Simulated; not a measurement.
# Cis-Ni(H2O)2(acac)2 (C₁₀H₁₈NiO₆) (triplet): one molecule under many settings, part 2 of 2

Gaussian basis; the settings change from run to run. The steps go on from the part before.

## Step 5: PBE0/STO-3G

This run has restricted open-shell orbitals, D3(BJ) with three-body dispersion.

in.yaml

```yaml
crystal:
  periodic: [false, false, false]
  atoms:
    - {symbol: Ni, position_ang: [0.838853, 0.028250, 0.691925]}
    - {symbol: O, position_ang: [0.938417, -0.440230, 2.905279]}
    - {symbol: H, position_ang: [0.907668, -1.364182, 2.548279]}
    - {symbol: H, position_ang: [-0.009017, -0.220091, 3.014518]}
    - {symbol: O, position_ang: [2.954219, 0.468240, 1.044400]}
    - {symbol: H, position_ang: [2.860066, 0.337513, 2.011529]}
    - {symbol: H, position_ang: [2.713376, 1.419075, 0.941451]}
    - {symbol: O, position_ang: [-1.142587, -0.052450, 0.963494]}
    - {symbol: C, position_ang: [-1.904413, 0.940802, 0.694312]}
    - {symbol: C, position_ang: [-3.382731, 0.614570, 0.617290]}
    - {symbol: C, position_ang: [-1.485507, 2.277294, 0.477169]}
    - {symbol: C, position_ang: [-0.156376, 2.753655, 0.581731]}
    - {symbol: C, position_ang: [0.123313, 4.227475, 0.379714]}
    - {symbol: O, position_ang: [0.862272, 2.027676, 0.851969]}
    - {symbol: H, position_ang: [-4.018825, 1.505743, 0.462283]}
    - {symbol: H, position_ang: [-3.550695, -0.101876, -0.213901]}
    - {symbol: H, position_ang: [-3.695195, 0.095281, 1.546474]}
    - {symbol: H, position_ang: [-2.264781, 3.015625, 0.244063]}
    - {symbol: H, position_ang: [-0.793446, 4.825672, 0.224041]}
    - {symbol: H, position_ang: [0.789822, 4.351633, -0.499476]}
    - {symbol: H, position_ang: [0.675748, 4.624400, 1.256109]}
    - {symbol: O, position_ang: [0.983528, -1.956677, 0.800749]}
    - {symbol: C, position_ang: [0.763344, -2.727955, -0.201213]}
    - {symbol: C, position_ang: [0.724249, -4.207877, 0.114462]}
    - {symbol: C, position_ang: [0.574607, -2.295206, -1.531074]}
    - {symbol: C, position_ang: [0.610046, -0.949363, -1.991447]}
    - {symbol: C, position_ang: [0.457127, -0.687469, -3.477652]}
    - {symbol: O, position_ang: [0.774491, 0.091478, -1.274673]}
    - {symbol: H, position_ang: [0.531572, -4.834074, -0.775891]}
    - {symbol: H, position_ang: [1.688493, -4.513305, 0.571236]}
    - {symbol: H, position_ang: [-0.062804, -4.402123, 0.872607]}
    - {symbol: H, position_ang: [0.406973, -3.073934, -2.287450]}
    - {symbol: H, position_ang: [0.187381, -1.593094, -4.052228]}
    - {symbol: H, position_ang: [1.411308, -0.282073, -3.876413]}
    - {symbol: H, position_ang: [-0.310484, 0.097585, -3.633665]}
basis:
  gaussian: {orbitals: STO-3G}
magnetization: {spin_polarized: false, initial_magnetization: 2}
hamiltonian: {xc: {name: PBE0}, dispersion: d3bjatm}
scf: {omitted_lower_state_checks: [starts]}
output: {forces: true}
```

The run is started by

```
> dft run in.yaml --threads 2 --pin off --events-out ev --progress --plain --max-ram 22528MiB --backend cuda --devices 0, --max-vram 18GiB
```

The program printed:

```text
Functional definition: PBE0
  name "PBE0"
  cite "Adamo & Barone, J. Chem. Phys. 110, 6158 (1999) doi:10.1063/1.478522"
  cite "Perdew, Burke & Ernzerhof, Phys. Rev. Lett. 77, 3865 (1996) doi:10.1103/PhysRevLett.77.3865"
  parent pbe
  parameter a = 0.25
  parameter kappa = 0.804
  parameter beta = 0.06672455060314922
  exchange = (1 - a)*pbe_x(kappa = kappa, mu = beta*pi^2/3) + a*exact_x
  correlation = pbe_c(beta = beta)
these checks for a lower state are left out or cut short: starts
1573 factors; integrals over basis functions are off by at most 4.2e-4 eV
mean field evaluation 1: about -62569.5362 eV, gradient 2.4e2 eV
mean field evaluation 2: about -62569.6495 eV, gradient 2.4e2 eV
mean field evaluation 4: about -62315.5713 eV, gradient 4.0e2 eV
mean field evaluation 8: about -63002.2981 eV, gradient 1.6e2 eV
mean field evaluation 16: about -63198.1963 eV, gradient 1.5e1 eV
mean field evaluation 32: about -63199.6383 eV, gradient 1.1e-5 eV
mean field -63199.63826270 eV, -2322.5438679007 hartree, gradient 3.1e-6 eV, S^2 2.000000; 0 other end points of the search recorded, 0 dependent functions left out
the calculation of the forces begins
reference -63199.63830084 eV, -2322.5438693023 hartree; 78, 76 occupied and 38, 40 virtual orbitals, 1573 factors
Total energy: -63200.54074989 eV, -2322.5770336934 hartree
Atom 0 at     0.838853     0.028250     0.691925 Å, force    -1.719505     0.220687    -1.530585 eV/Å
Atom 1 at     0.938417    -0.440230     2.905279 Å, force     2.112010     1.583338    -1.569302 eV/Å
Atom 2 at     0.907668    -1.364182     2.548279 Å, force    -0.356697    -2.015313    -0.310094 eV/Å
Atom 3 at    -0.009017    -0.220091     3.014518 Å, force    -1.971980     0.024009     0.465371 eV/Å
Atom 4 at     2.954219     0.468240     1.044400 Å, force    -1.379048    -1.912327    -1.870251 eV/Å
Atom 5 at     2.860066     0.337513     2.011529 Å, force     0.307015     0.110237     1.994226 eV/Å
Atom 6 at     2.713376     1.419075     0.941451 Å, force    -0.285803     2.124994     0.087941 eV/Å
Atom 7 at    -1.142587    -0.052450     0.963494 Å, force     4.506348    -3.387448     1.022216 eV/Å
Atom 8 at    -1.904413     0.940802     0.694312 Å, force    -1.242850     3.785002    -0.909582 eV/Å
Atom 9 at    -3.382731     0.614570     0.617290 Å, force    -0.998082    -0.642221    -0.033016 eV/Å
Atom 10 at    -1.485507     2.277294     0.477169 Å, force    -0.223099     0.450163    -0.041478 eV/Å
Atom 11 at    -0.156376     2.753655     0.581731 Å, force    -4.417926     1.353956    -0.823590 eV/Å
Atom 12 at     0.123313     4.227475     0.379714 Å, force     0.647978     0.968192    -0.132794 eV/Å
Atom 13 at     0.862272     2.027676     0.851969 Å, force     4.499329    -5.344920     0.867886 eV/Å
Atom 14 at    -4.018825     1.505743     0.462283 Å, force     0.333457    -0.315338     0.072222 eV/Å
Atom 15 at    -3.550695    -0.101876    -0.213901 Å, force    -0.131725     0.280687     0.230487 eV/Å
Atom 16 at    -3.695195     0.095281     1.546474 Å, force    -0.070913     0.226367    -0.291676 eV/Å
Atom 17 at    -2.264781     3.015625     0.244063 Å, force     0.282036    -0.257518     0.089352 eV/Å
Atom 18 at    -0.793446     4.825672     0.224041 Å, force     0.322008    -0.336170     0.082633 eV/Å
Atom 19 at     0.789822     4.351633    -0.499476 Å, force    -0.255487     0.164648     0.235867 eV/Å
Atom 20 at     0.675748     4.624400     1.256109 Å, force    -0.224807     0.056897    -0.283557 eV/Å
Atom 21 at     0.983528    -1.956677     0.800749 Å, force     0.607869     5.312080     3.938737 eV/Å
Atom 22 at     0.763344    -2.727955    -0.201213 Å, force    -0.715470    -1.368826    -3.909031 eV/Å
Atom 23 at     0.724249    -4.207877     0.114462 Å, force     0.054644    -0.997668     0.644485 eV/Å
Atom 24 at     0.574607    -2.295206    -1.531074 Å, force    -0.051724    -0.389503    -0.314083 eV/Å
Atom 25 at     0.610046    -0.949363    -1.991447 Å, force    -0.492956    -3.855069    -1.145148 eV/Å
Atom 26 at     0.457127    -0.687469    -3.477652 Å, force     0.029987     0.532424    -1.087455 eV/Å
Atom 27 at     0.774491     0.091478    -1.274673 Å, force     0.866017     3.360550     4.204689 eV/Å
Atom 28 at     0.531572    -4.834074    -0.775891 Å, force     0.071419     0.344143     0.301777 eV/Å
Atom 29 at     1.688493    -4.513305     0.571236 Å, force    -0.307434    -0.075394    -0.188964 eV/Å
Atom 30 at    -0.062804    -4.402123     0.872607 Å, force     0.217355    -0.104914    -0.288384 eV/Å
Atom 31 at     0.406973    -3.073934    -2.287450 Å, force     0.058703     0.277758     0.271219 eV/Å
Atom 32 at     0.187381    -1.593094    -4.052228 Å, force     0.079871     0.332692     0.314741 eV/Å
Atom 33 at     1.411308    -0.282073    -3.876413 Å, force    -0.345500    -0.182859    -0.010285 eV/Å
Atom 34 at    -0.310484     0.097585    -3.633665 Å, force     0.194963    -0.323334    -0.084573 eV/Å
Dipole moment:     0.538068    -0.052425     0.866099 e Å
Checks for a lower state left out: starts
```

Wall time 15 s (1 × H100 (card shared with other runs) with 2 threads of AMD EPYC 7R13, shared host).

Largest force 7.040 eV/Å, dipole 4.90 D.

## Step 6: The runs in one table

| level | charge | multiplicity | geometry | functions | energy (eV) | time |
| --- | --- | --- | --- | --- | --- | --- |
| revPBE/def2-SVPD | 0 | 3 | relaxed | 516 | -63963.368 | 12 s |
| r2SCAN50/6-31G | 0 | 3 | relaxed | 209 | -63959.782 | 17 s |
| BLYP/6-31G* | 0 | 3 | shaken | 312 | -63982.357 | 16 s |
| PBE0/STO-3G | 0 | 3 | relaxed | 116 | -63200.541 | 15 s |

## Step 7: Outcome

The summary covers parts 1 to 2.

| quantity | value |
| --- | --- |
| runs | 4 |
| quickest | revPBE/def2-SVPD, 12 s |
| slowest | r2SCAN50/6-31G, 17 s |
| spread of total energies, same state and geometry | 762.8 eV |
| dipole, same state and geometry | 1.76 to 4.90 D |

In words: The times lie within a factor of two. Total energies at one charge and spin differ by 763 eV between levels, so only differences within one level mean anything. At the PBE-D4/def2-SVP geometry and in the same state, runs without warnings or point charges leave forces up to 7.04 eV/Å (PBE0/STO-3G). At that geometry and state the dipole changes by 178 % between the lowest and highest value.
